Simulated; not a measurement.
# InP: scans of the energy surface

This session takes InP and sets out to compute the harmonic modes and trace the energy along mode 4.

Computed with an electronic-structure code (DFT PBE, scalar-relativistic, plane waves, PAW, unless a step's input says otherwise).

## Step 1: The system as given

The structure is hexagonal, space group P6_3mc (No. 186). The conventional cell has a = 4.168 Å, b = 4.168 Å, c = 6.840 Å, α = 90.00°, β = 90.00°, γ = 120.00°. In (site symmetry 3m) is surrounded by 4 P at 2.55 to 2.56 Å. P (site symmetry 3m) has 4 In at 2.55 to 2.56 Å as nearest neighbours.

Structure file:

```cif
data_structure
_symmetry_space_group_name_H-M 'P 1'
_symmetry_Int_Tables_number 1
_cell_length_a 4.1681
_cell_length_b 4.1681
_cell_length_c 6.8400
_cell_angle_alpha 90.000
_cell_angle_beta 90.000
_cell_angle_gamma 120.000
_cell_volume 102.91
loop_
_atom_site_label
_atom_site_type_symbol
_atom_site_fract_x
_atom_site_fract_y
_atom_site_fract_z
_atom_site_occupancy
In1 In 0.66667 0.33333 0.50020 1
In2 In 0.33333 0.66667 0.00020 1
P1 P 0.66667 0.33333 0.87480 1
P2 P 0.33333 0.66667 0.37480 1
```

Source of the structure: the Materials Project (structure only).

## Step 2: Probe: one point at the start

Input file input.yaml:

```yaml
crystal:
  lattice:
    - [4.1681106533, 0.0, 0.0]
    - [-2.0840553266, 3.6096897115, 0.0]
    - [0.0, 0.0, 6.83999007]
  atoms:
    - { symbol: In, position: [0.66666667, 0.33333333, 0.50019625] }
    - { symbol: In, position: [0.33333333, 0.66666667, 0.00019625] }
    - { symbol: P, position: [0.66666667, 0.33333333, 0.87480475] }
    - { symbol: P, position: [0.33333333, 0.66666667, 0.37480475] }
basis:
  ecutwfc: 420
kpoints:
  mp_grid: { grid: [6, 6, 4] }
hamiltonian:
  xc: pbe
scf:
  occupations: { method: gaussian, width: 0.1 }
output:
  forces: true
  stress: true
  eigenvalues: true
```

Command:

```console
$ dft run input.yaml --threads 2 --pin off --max-ram 5120MiB --backend cpu --events-out ev --progress --plain --runs-dir out
```

What it wrote (excerpt; [...] marks lines left out):

```text
Warning: RAYON_NUM_THREADS=2 ignored (pool sized by the plan → 2); use --threads N
[...]
Pseudopotentials: kind: paw
Pseudopotential: In, paw, valence charge 13, recommended cutoff 420 eV (normal), In.paw
Pseudopotential: P, paw, valence charge 5, recommended cutoff 420 eV (normal), P.paw
Functional definition: PBE
[...]
Crystal: 4 atoms, lattice volume = 102.912 Å³
Basis set: ecut = 420 eV, 1985 PW (Γ), exchange–correlation on 60×60×96 points (8 copies of the dense FFT grid, shifted against one another)
Bands: 22, of which v1, the nominal top of the filled ones, is band 18 counted from 1 (17 counted from 0)
Symmetry: 12 space group operations
Space group: P63mc (ITA 186), of the structure as read, at distance tolerance 4.7e-5 Å
[...]
SCF converged after 6 iterations
Free energy (F): -12707.967248 eV
[...]
E sigma→0 (E₀):  -12707.967248 eV
Entropy (-TS):   -0.000000 eV (-0.000 meV/atom)
Fermi energy:    7.099231 eV
[...]
--- Forces (eV/Å), atoms counted from 1 ---
  atom   1  In     0.00000000     0.00000000     0.00230755
  atom   2  In     0.00000000    -0.00000000     0.00230755
  atom   3  P      0.00000000     0.00000000    -0.00230014
  atom   4  P      0.00000000    -0.00000000    -0.00230014
[...]
--- Stress (GPa, compression-positive) ---
        1.762018      -0.000000       0.000000
       -0.000000       1.762018      -0.000000
        0.000000       0.000000       1.711789
  P = ⅓ Tr σ = 1.7453 GPa (17.453 kbar)
--- Band table (eV; the first three rows and the last of 21) ---
[... band rows left out ...]
[...]
```

Wall time 1.5 s (2 threads of Intel Xeon Platinum 8488C (Sapphire Rapids), shared host); peak memory 0.4 GiB.

The cell is taken as given, not relaxed at this level.

## Step 3: The undisturbed cell

Input file input.yaml:

```yaml
crystal:
  lattice:
    - [4.1681106533, 0.0, 0.0]
    - [-2.0840553266, 3.6096897115, 0.0]
    - [0.0, 0.0, 6.83999007]
  atoms:
    - { symbol: In, position: [0.6666666667, 0.3333333333, 0.50019625] }
    - { symbol: In, position: [0.3333333333, 0.6666666667, 0.00019625] }
    - { symbol: P, position: [0.6666666667, 0.3333333333, 0.87480475] }
    - { symbol: P, position: [0.3333333333, 0.6666666667, 0.37480475] }
basis:
  ecutwfc: 420
kpoints:
  mp_grid: { grid: [6, 6, 4] }
hamiltonian:
  xc: pbe
scf:
  occupations: { method: gaussian, width: 0.05 }
output:
  forces: true
  stress: true
  eigenvalues: true
```

Command:

```console
$ dft run input.yaml --threads 2 --pin off --max-ram 5120MiB --backend cpu --events-out ev --progress --plain --runs-dir out
```

What it wrote:

```text
Warning: RAYON_NUM_THREADS=2 ignored (pool sized by the plan → 2); use --threads N
Engine: dft, x86_64-unknown-linux-gnu
[... 4 set-up lines as earlier in the session ...]
  parameter kappa = 0.804
  parameter beta = 0.06672455060314922
  exchange = pbe_x(kappa = kappa, mu = beta*pi^2/3)
  correlation = pbe_c(beta = beta)
Crystal: 4 atoms, lattice volume = 102.912 Å³
Basis set: ecut = 420 eV, 1985 PW (Γ), exchange–correlation on 60×60×96 points (8 copies of the dense FFT grid, shifted against one another)
Bands: 22, of which v1, the nominal top of the filled ones, is band 18 counted from 1 (17 counted from 0)
[... 2 set-up lines as earlier in the session ...]
k-points: 21 of 144 (time reversal used)
Non-local potential: In, projectors of the file, l = 0: 2, l = 1: 2, l = 2: 2, l = 3: 2
Non-local potential: P, projectors of the file, l = 0: 2, l = 1: 2, l = 2: 2
PAW form: soft (Blöchl's): semilocal exchange-correlation on the pseudo side does not see the compensation charge
PAW one-centre angular grid: In, 590 points (default); XC on 64 Gauss nodes
PAW one-centre angular grid: P, 110 points (default); XC on 64 Gauss nodes
Initial density: superposition of atomic densities (neutral atoms: chi_scale 0, normalization atom), corrected by the library's trained network
Initial wavefunctions: pseudopotential atomic-orbital guess
Functional: x = pbe(κ = 0.804, μ = 0.2195149727645171), c = pbe(β = 0.06672455060314922)
SCF iter   1: F=—  HF=-12707.973553 eV  |F-HF|=—  |Δ(HF+E_count)|=         —  Δρ=1.75e-3  dr2=6.49e-3  ethr=1.77e-3  ⟨swp⟩=7.1  Hψ=2471  notcnv=0
preconditioner: auto → Resta (q_TF=auto, 2.290 Å⁻¹)  ε∞=3.8  [insulator: Δε(μ)=0.642 eV  Ē_g=13.233 eV  σ=0.050 eV  W_gap=1.00  n_scr=22 (ndim 8)  ℏωp=22.0 eV  f_vac=0.034  D(μ)=0.00/eV (n_scr^D=0)  ε∞_Penn≈3.8]
SCF iter   2: F=—  HF=-12707.967327 eV  |F-HF|=—  |Δ(HF+E_count)|=   6.23e-3  Δρ=8.74e-4  dr2=9.70e-4  ethr=1.80e-5  ⟨swp⟩=2.5  Hψ=1034  notcnv=0
SCF iter   3: F=—  HF=-12707.967180 eV  |F-HF|=—  |Δ(HF+E_count)|=   1.47e-4  Δρ=2.79e-4  dr2=1.53e-4  ethr=2.70e-6  ⟨swp⟩=3.0  Hψ=870  notcnv=0
SCF iter   4: F=—  HF=-12707.967232 eV  |F-HF|=—  |Δ(HF+E_count)|=   5.20e-5  Δρ=1.27e-4  dr2=2.16e-5  ethr=4.24e-7  ⟨swp⟩=2.0  Hψ=596  notcnv=0
SCF iter   5: F=—  HF=-12707.967247 eV  |F-HF|=—  |Δ(HF+E_count)|=   1.43e-5  Δρ=2.46e-5  dr2=6.81e-7  ethr=6.01e-8  ⟨swp⟩=3.0  Hψ=974  notcnv=0
SCF iter   6: F=-12707.967248 eV  HF=-12707.967248 eV  |F-HF|=7.39e-8  |Δ(HF+E_count)|=   9.11e-7  Δρ=3.86e-6  dr2=2.19e-8  ethr=2.78e-10  ⟨swp⟩=7.7  Hψ=2373  notcnv=0
SCF 1 converged in 6 iterations: F = -12707.967248 eV  dr2 = 2.19e-8
SCF converged after 6 iterations
Free energy (F): -12707.967248 eV
Harris-Foulkes:  -12707.967248 eV  (|F-HF|=7.39e-8)
Internal energy: -12707.967248 eV  (E = F + TS)
E sigma→0 (E₀):  -12707.967248 eV
Fermi energy:    7.095474 eV
--- Per-component energies (eV) ---
  E_band       = -112.272274
  E_kinetic    = 626.268509
  E_local      = -2828.066485  (includes V_loc(G=0)·N_el)
  E_nonlocal   = 802.856422
  E_hartree    = 1115.325724
  E_xc         = -552.759673
  E_vxc        = -319.158877  (∫ρ·V_xc dr)
  E_paw        = -9450.500846  (= ΣΔE_a)
  E_vpaw       = -624.827306  (= ΣTr[D̂ρ^β])
  E_aug_tail   = 0.000058  (compensation charges beyond the density's cutoff)
  E_ewald      = -2421.090957
  E_smearing   = -0.000000  (= −TS)
  E_closure    = 0.000000  (closes the sum)
  Σ components = -12707.967248   (vs F -12707.967248, Δ=0.00e0)
--- Forces (eV/Å), atoms counted from 1 ---
  atom   1  In     0.00000000     0.00000000     0.00230794
  atom   2  In    -0.00000000    -0.00000000     0.00230794
  atom   3  P      0.00000000     0.00000000    -0.00230021
  atom   4  P     -0.00000000    -0.00000000    -0.00230021
  max |Σ_I F_I| component: 1.54e-5 eV/Å
--- Stress (GPa, compression-positive) ---
        1.762018      -0.000000       0.000000
       -0.000000       1.762018       0.000000
        0.000000       0.000000       1.711791
  P = ⅓ Tr σ = 1.7453 GPa (17.453 kbar)
--- Band table (eV; the first three rows and the last of 21) ---
  k-point 0: bands = ["-7.5365", "-7.4255", "-7.4189", "-7.4189", "-7.3979", "-7.3979", "-7.2996", "-7.2996", "-7.2679", "-7.2679", "-4.6540", "-2.9934", "1.1022", "5.7634", "5.7634", "6.6625", "6.7661", "6.7661", "7.4222", "7.9631", "10.7197", "10.7197"]
  k-point 1: bands = ["-7.5206", "-7.4422", "-7.4166", "-7.4166", "-7.4016", "-7.4016", "-7.2943", "-7.2943", "-7.2719", "-7.2719", "-4.4827", "-3.3583", "1.7750", "5.1400", "5.8879", "5.8879", "6.5906", "6.5906", "8.1226", "8.5116", "10.8754", "10.8754"]
  k-point 2: bands = ["-7.4818", "-7.4818", "-7.4098", "-7.4098", "-7.4098", "-7.4098", "-7.2824", "-7.2824", "-7.2824", "-7.2824", "-4.0022", "-4.0022", "3.3064", "3.3064", "6.2147", "6.2147", "6.2147", "6.2147", "8.5304", "8.5304", "11.3090", "11.3090"]
  k-point 20: bands = ["-7.5577", "-7.5577", "-7.3678", "-7.3678", "-7.3623", "-7.3623", "-7.2886", "-7.2886", "-7.2851", "-7.2851", "-2.4862", "-2.4862", "1.1598", "1.1598", "3.5996", "3.5996", "5.3438", "5.3438", "9.2858", "9.2858", "11.4357", "11.4357"]
```

It took 1.7 s on 2 threads of Intel Xeon Platinum 8488C (Sapphire Rapids), shared host; peak memory 0.41 GiB.

Reference values: F = -12707.9672 eV; pressure 1.75 GPa; largest force 0.002 eV/Å; gap on the mesh 0.66 eV.

## Step 4: Changing settings: scf.algorithm direct_min

Edit input.yaml of step 3 so:

```diff
@@ -18,5 +18,6 @@
   occupations: { method: gaussian, width: 0.05 }
+  algorithm: direct_min
 output:
   forces: true
+  eigenvalues: true
   stress: true
-  eigenvalues: true
```

Command:

```console
$ dft run input.yaml --threads 2 --pin off --max-ram 5120MiB --backend cpu --events-out ev --progress --plain --runs-dir out
```

What it wrote (excerpt; [...] marks lines left out):

```text
Warning: RAYON_NUM_THREADS=2 ignored (pool sized by the plan → 2); use --threads N
[...]
[... 4 set-up lines as earlier in the session ...]
[...]
Crystal: 4 atoms, lattice volume = 102.912 Å³
[...]
  atom   1  In     0.00000000     0.00000000     0.00229518
  atom   2  In    -0.00000000    -0.00000000     0.00229518
  atom   3  P     -0.00000000     0.00000000    -0.00230018
  atom   4  P      0.00000000    -0.00000000    -0.00230018
[...]
--- Stress (GPa, compression-positive) ---
        1.762193      -0.000000       0.000000
       -0.000000       1.762193       0.000000
        0.000000       0.000000       1.712007
  P = ⅓ Tr σ = 1.7455 GPa (17.455 kbar)
--- Band table (eV; the first three rows and the last of 21) ---
[... band rows left out ...]
[...]
```

Run time: 3.5 s. Hardware: 2 threads of Intel Xeon Platinum 8488C (Sapphire Rapids), shared host; peak memory 0.43 GiB.

```tsv
run	ending	energy change	pressure (GPa)	gap (eV)	force (eV/Å)	cycles	time
step 3	converged	0	1.7	0.66	0.00	6	1.7 s
variant	converged	0.0 meV/atom	1.7	0.66	0.00	5	3.5 s
```

With the changed solver the energy agrees within 0.5 meV/atom. Cost: 5 SCF cycles against 6, 3.5 s against 1.7 s.

## Step 5: Normal modes

Edit input.yaml of step 3 so:

```diff
@@ -19,4 +19,8 @@
 output:
-  forces: true
-  stress: true
   eigenvalues: true
+phonons:
+  method: fd
+  supercell: [1, 1, 1]
+  amplitude: 0.02
+  eigenvectors: true
+  dielectric: false
```

Command:

```console
$ dft run input.yaml --threads 2 --pin off --max-ram 5120MiB --backend cpu --events-out ev --progress --plain --runs-dir out
```

What it wrote (excerpt; [...] marks lines left out):

```text
Warning: RAYON_NUM_THREADS=2 ignored (pool sized by the plan → 2); use --threads N
[...]
[... 4 set-up lines as earlier in the session ...]
[...]
Crystal: 4 atoms, lattice volume = 102.912 Å³
[...]
  ASR residual: 2.906e-3 → 0.000e0 eV/Å²; symmetrization residual: 2.991e-3 eV/Å²
  largest component of a force at the reference: 2.3e-3 eV/Å
  ASR residual per site (eV/Å²): 2.91e-3 2.91e-3 2.86e-3 2.86e-3
  Γ frequencies (cm⁻¹): 0.00 0.00 0.00 49.43 49.43 160.77 292.27 296.75 296.75 297.49 297.49 325.81
  density of states and harmonic sums: on the 17×17×9 q-mesh, interpolated from the force constants of a 1×1×1 supercell (no non-analytic term)
  largest difference from the sums on the solved wave vectors: F 4.13e-1 eV, S 6.72e-4 and C_V 2.58e-4 eV/K
[...]
```

Run time: 14 s. Hardware: 2 threads of Intel Xeon Platinum 8488C (Sapphire Rapids), shared host; peak memory 0.45 GiB.

Wavenumbers in cm⁻¹, from the file of eigenvectors (i: imaginary; no LO–TO term): 1: 0, 2: 0, 3: 0, 4: 49, 5: 49, 6: 161, 7: 292, 8: 297, 9: 297, 10: 297, 11: 297, 12: 326. Three modes near zero are the rigid translations.

## Step 6: The scan: freezing in a mode

Mode 4 of the phonon run on this cell, counted from the lowest, is frozen in: each atom moves by x times its row below, so x is the largest displacement.

```
atom      ux     uy     uz
 In1   1.000  0.000  0.000
 In2  -1.000  0.000  0.000
  P3  -0.896  0.000  0.000
  P4   0.896  0.000  0.000
```

## Step 7: x = -0.120 Å

Input file input.yaml:

```yaml
crystal:
  lattice:
    - [4.1681106533, 0.0, 0.0]
    - [-2.0840553266, 3.6096897115, 0.0]
    - [0.0, 0.0, 6.83999007]
  atoms:
    - { symbol: In, position: [0.637876644, 0.3333333333, 0.50019625] }
    - { symbol: In, position: [0.362123356, 0.6666666667, 0.00019625] }
    - { symbol: P, position: [0.6924484868, 0.3333333333, 0.87480475] }
    - { symbol: P, position: [0.3075515132, 0.6666666667, 0.37480475] }
basis:
  ecutwfc: 420
kpoints:
  mp_grid: { grid: [6, 6, 4] }
hamiltonian:
  xc: pbe
scf:
  occupations: { method: gaussian, width: 0.05 }
output:
  forces: true
  stress: true
  eigenvalues: true
  write_density: true
  write_potential: true
  elf: true
  volumetric_format: npy
```

Command:

```console
$ dft run input.yaml --threads 2 --pin off --max-ram 5120MiB --backend cpu --events-out ev --progress --plain --runs-dir out
```

What it wrote (excerpt; [...] marks lines left out):

```text
Warning: RAYON_NUM_THREADS=2 ignored (pool sized by the plan → 2); use --threads N
[...]
[... 4 set-up lines as earlier in the session ...]
[...]
Crystal: 4 atoms, lattice volume = 102.912 Å³
[...]
  atom   1  In     0.12731743    -0.01010038     0.05001279
  atom   2  In    -0.12731743     0.01010038     0.05001279
  atom   3  P     -0.03429339    -0.00154841    -0.05000953
  atom   4  P      0.03429339     0.00154841    -0.05000953
[...]
--- Stress (GPa, compression-positive) ---
        1.689812       0.170985       0.000000
        0.170985       1.795719       0.000000
        0.000000       0.000000       1.383619
  P = ⅓ Tr σ = 1.6231 GPa (16.231 kbar)
--- Band table (eV; the first three rows and the last of 60) ---
[... band rows left out ...]
[...]
```

It took 5.1 s on 2 threads of Intel Xeon Platinum 8488C (Sapphire Rapids), shared host; peak memory 0.47 GiB.

Density in a lattice plane of the grid's cell (edges 4.17 and 6.84 Å, at 0.333 of the third edge), which holds In and P.

Ten even steps from ' ' (0.02 e/Å³) to '@' (12.03 e/Å³):
```
                            
                            
                            
                            
                            
                            
                            
                ......      
              ::++**==..    
              --##@@**::    
              ::++**==..    
                ......      
                            
                            
                            
                            
                            
                            
                            
                            
```
Columns run along the first of these edges and rows up along the second, over one cell in 14 and 20 even steps from the bottom left corner. Atoms in the plane (fractional): In at (0.64, 0.50), P at (0.69, 0.87).

ELF in the same plane.

Ten even steps from ' ' (0.00) to '@' (0.88):
```
**--::::::++%%@@%%==--##@@@@
##==::::--**@@@@++    --@@@@
##==::..--**%%%%==    ::%%@@
**--....::==##%%%%**++##%%%%
==..    ..--**%%@@@@@@@@%%##
::        ::==++**######**==
..      ..::::::::::::----::
..........::::::::::::::::::
::::------::--::      ::::::
==++++++==::::..      ..::::
**######**--::..      ::::--
########**==::::::::::::::==
########**==--::::::::::--++
++******++==::::::::::::::==
--==++==--::....      ....::
..::----::..              ..
....::::....                
..::::::::::::::------::::..
--::::::::--==**####******==
==::::::::--**%%@@%%%%%%%%##
```
Columns run along the first of these edges and rows up along the second, over one cell in 14 and 20 even steps from the bottom left corner. Atoms in the plane (fractional): In at (0.64, 0.50), P at (0.69, 0.87).

Both are smooth fields of the valence electrons: close to the nuclei they are not physical.

Outside the cores ELF peaks at 0.90 on the P–In line, 0.9 Å from P; 0.89 in the shell around P, 0.8 Å from P.

(Part 1 of 3 ends here.)
